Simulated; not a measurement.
**Nb2SnC (P6_3/mmc): cell relaxations under several functionals**

Aim: cell relaxations under several functionals, for Nb2SnC (P6_3/mmc), run from a script.

Computed with an electronic-structure code, driven from Python. The levels of theory stand in the script.

## Step 1: The structure

It takes space group P6_3/mmc (No. 194, hexagonal). The conventional cell has a = 3.283 Å, b = 3.283 Å, c = 13.769 Å, α = 90.00°, β = 90.00°, γ = 120.00°. Nb (site symmetry 3m) is surrounded by 3 C at 2.22 Å. Sn (site symmetry -6m2) has 6 Nb at 2.98 Å and 6 Sn at 3.28 Å in its first shell of neighbours. Around C (site symmetry -3m) lie 6 Nb at 2.22 Å.

The script holds or builds the structure itself.

## Step 2: The code

nb2snc.py reads:

```python
'''How the lattice of Nb2SnC depends on the functional.'''

import dft as az
import numpy as np

def edges_and_angles(cell):
    cell = np.asarray(cell)
    a, b, c = np.linalg.norm(cell, axis=1)
    cosines = cell[1] @ cell[2] / (b * c), cell[0] @ cell[2] / (a * c), cell[0] @ cell[1] / (a * b)
    return (a, b, c, *np.degrees(np.arccos(cosines)))


def main() -> None:
    lattice = az.Lattice.of(
        (3.283207, 0.0, 0.0),
        (-1.641604, 2.843341, 0.0),
        (0.0, 0.0, 13.768612),
    )
    sites = [
        ('Nb', (1 / 3, 2 / 3, 0.083316)),
        ('Nb', (1 / 3, 2 / 3, 0.416684)),
        ('Nb', (2 / 3, 1 / 3, 0.583316)),
        ('Nb', (2 / 3, 1 / 3, 0.916684)),
        ('Sn', (1 / 3, 2 / 3, 0.75)),
        ('Sn', (2 / 3, 1 / 3, 0.25)),
        ('C', (0.0, 0.0, 0.0)),
        ('C', (0.0, 0.0, 0.5)),
    ]
    cell = az.Crystal(lattice=lattice)
    for symbol, position in sites:
        cell = cell.atom(symbol, position)

    setup = (
        cell.calculation()
        .kpoints(spacing=0.2)
        .occupations('methfessel_paxton', width=0.15)
        .scf(max_iterations=150)
        .relax(cell=True, force_tolerance=0.05)
    )

    levels = [('pbesol', 'd3bj'), ('pbesol', 'none'), ('blyp', 'd3bj')]
    print('level            a       b       c    alpha   beta  gamma  V/atom  steps')
    for name, dispersion in levels:
        seen = []
        run = setup.functional(name, dispersion=dispersion).session().plan()
        out = run.execute(on_event=lambda e: seen.append(e) if e['event'] == 'relax_step' else None)
        cell = out.lattice.cell_ang
        label = name if dispersion == 'none' else f'{name}+{dispersion}'
        print('{:13s} {:7.4f} {:7.4f} {:7.4f} {:6.2f} {:6.2f} {:6.2f}'.format(label, *edges_and_angles(cell)), f'{abs(np.linalg.det(cell)) / len(out.lattice.sites):7.3f} {len(seen):5d}')


if __name__ == '__main__':
    main()
```

## Step 3: The input behind the calls

The engine receives this input (first run):

```yaml
crystal:
  lattice:
    - [3.283207, 0.0, 0.0]
    - [-1.641604, 2.843341, 0.0]
    - [0.0, 0.0, 13.768612]
  atoms:
    - { symbol: Nb, position: [0.3333333333333333, 0.6666666666666666, 0.083316] }
    - { symbol: Nb, position: [0.3333333333333333, 0.6666666666666666, 0.416684] }
    - { symbol: Nb, position: [0.6666666666666666, 0.3333333333333333, 0.583316] }
    - { symbol: Nb, position: [0.6666666666666666, 0.3333333333333333, 0.916684] }
    - { symbol: Sn, position: [0.3333333333333333, 0.6666666666666666, 0.75] }
    - { symbol: Sn, position: [0.6666666666666666, 0.3333333333333333, 0.25] }
    - { symbol: C, position: [0.0, 0.0, 0.0] }
    - { symbol: C, position: [0.0, 0.0, 0.5] }
kpoints:
  mp_grid:
    kspacing: 0.2
hamiltonian:
  xc: pbesol
  dispersion: d3bj
scf:
  max_iter: 150
  occupations:
    method: methfessel_paxton
    width: 0.15
relax:
  f_tol: 0.05
  cell: {}
```

## Step 4: The run

Command:

```bash
$ python nb2snc.py
```

The log of the run:

```text
level            a       b       c    alpha   beta  gamma  V/atom  steps
DeckWarning: basis.ecutwfc = 420 eV, auto-derived from the records' recommended cutoffs: set by Nb (normal level)
pbesol+d3bj    3.1955  3.1955 13.6321  90.00  90.00 120.00  15.069     6
pbesol         3.2330  3.2330 13.7523  90.00  90.00 120.00  15.561     7
blyp+d3bj      3.2475  3.2475 13.5957  90.00  90.00 120.00  15.522     5
```

(Warnings from the package without file and line.)

It took 2.9 min on 1 thread of Arm Neoverse V2, shared host; peak memory 0.6 GiB.

## Step 5: What changed from run to run

The engine's inputs for the other runs:

Run 2, against run 1:

```diff
@@ -20 +20 @@
-  dispersion: d3bj
+  dispersion: none
```

Run 3, against run 1:

```diff
@@ -19 +19 @@
-  xc: pbesol
+  xc: blyp
```

## Step 6: The engine's runs

The 3 runs, in the order started:

```tsv
run	functional	dispersion	energy (eV/atom)	final volume (Å³/atom)	pressure (GPa)	SCF cycles in all	CPU time (s)
1	pbesol	d3bj	-3797.9040	15.07	-0.03	37	59
2	pbesol	none	-3797.3658	15.56	-0.02	39	64
3	blyp	d3bj	-3857.1898	15.52	0.00	33	52
```

Energies are free energies F = E - TS of the smeared occupations. Totals under unlike functionals or potentials can't be compared directly.

## Step 7: The relaxation of run 1, step by step

The steps of the relaxation:

| step | energy from step 1 (eV/cell) | largest force component (eV/Å) | pressure (GPa) | volume (Å³) |
| --- | --- | --- | --- | --- |
| 1 | 0.0000 | 0.5103 | -11.73 | 128.53 |
| 2 | 0.1762 | 0.3750 | 17.66 | 111.48 |
| 3 | -0.3028 | 0.0650 | -1.78 | 121.65 |
| 4 | -0.3107 | 0.0178 | 0.22 | 120.39 |
| 5 | -0.3108 | 0.0057 | 0.00 | 120.55 |
| 6 | -0.3064 | 0.0055 | -0.03 | 120.55 |

Step 1 is the start. Step 6 repeats the geometry before it on a plane-wave basis chosen anew for that cell, so its energy need not be comparable with the rows above. Step 2 was tried and not accepted.

|  | before | after | change |
| --- | --- | --- | --- |
| a (Å) | 3.283 | 3.195 | -2.7 % |
| b (Å) | 3.283 | 3.195 | -2.7 % |
| c (Å) | 13.769 | 13.632 | -1.0 % |
| volume (Å³/atom) | 16.07 | 15.07 | -6.2 % |
| shortest distance (Å) | 2.216 | 2.171 | -2.0 % |
| space group (0.01 Å) | P6_3/mmc | P6_3/mmc | same |

The run keeps the 24 symmetry operations of the start, so it could not have lowered the symmetry.

## Step 8: The relaxation of run 3, step by step

Step by step:

```csv
step,energy from step 1 (eV/cell),largest force component (eV/Å),pressure (GPa),volume (Å³)
1,0.0000,0.1526,-5.81,128.53
2,0.0626,0.2515,8.18,118.85
3,-0.0800,0.0044,-0.62,124.67
4,-0.0813,0.0080,0.03,124.17
5,-0.0783,0.0084,0.00,124.17
```

Step 1 is the start. Step 5 repeats the geometry before it on a plane-wave basis chosen anew for that cell, so its energy need not be comparable with the rows above. Step 2 was tried and not accepted.

|  | before | after | change |
| --- | --- | --- | --- |
| a (Å) | 3.283 | 3.247 | -1.1 % |
| b (Å) | 3.283 | 3.247 | -1.1 % |
| c (Å) | 13.769 | 13.596 | -1.3 % |
| volume (Å³/atom) | 16.07 | 15.52 | -3.4 % |
| shortest distance (Å) | 2.216 | 2.196 | -0.9 % |
| space group (0.01 Å) | P6_3/mmc | P6_3/mmc | same |

The run keeps the 24 symmetry operations of the start, so it could not have lowered the symmetry.

## Step 9: Results

| quantity | value |
| --- | --- |
| runs compared | 3 |
| relaxed volume | 15.07 (pbesol d3bj) to 15.56 Å³/atom (pbesol) |

**Reading.** From smallest to largest: PBEsol+D3BJ (15.07 Å³ an atom, -6.2 % against the start), BLYP+D3BJ (15.52 Å³ an atom, -3.4 % against the start) and PBEsol (15.56 Å³ an atom, -3.1 % against the start). The spread is 3.3 % in volume. In run 1, the volume shrank by 6.2 % over 3 moves, and the space group stayed P6_3/mmc. In run 3, over 2 moves the cell shrank by 3.4 % in volume, and the space group stayed P6_3/mmc. Caveats:
- The run is spin-unpolarised.
- BLYP and dispersion corrections can be off by several per cent in the lattices of metals, and by several GPa in the pressure at a fixed cell.
- This cell is a computed structure, which may not be the phase found in nature.
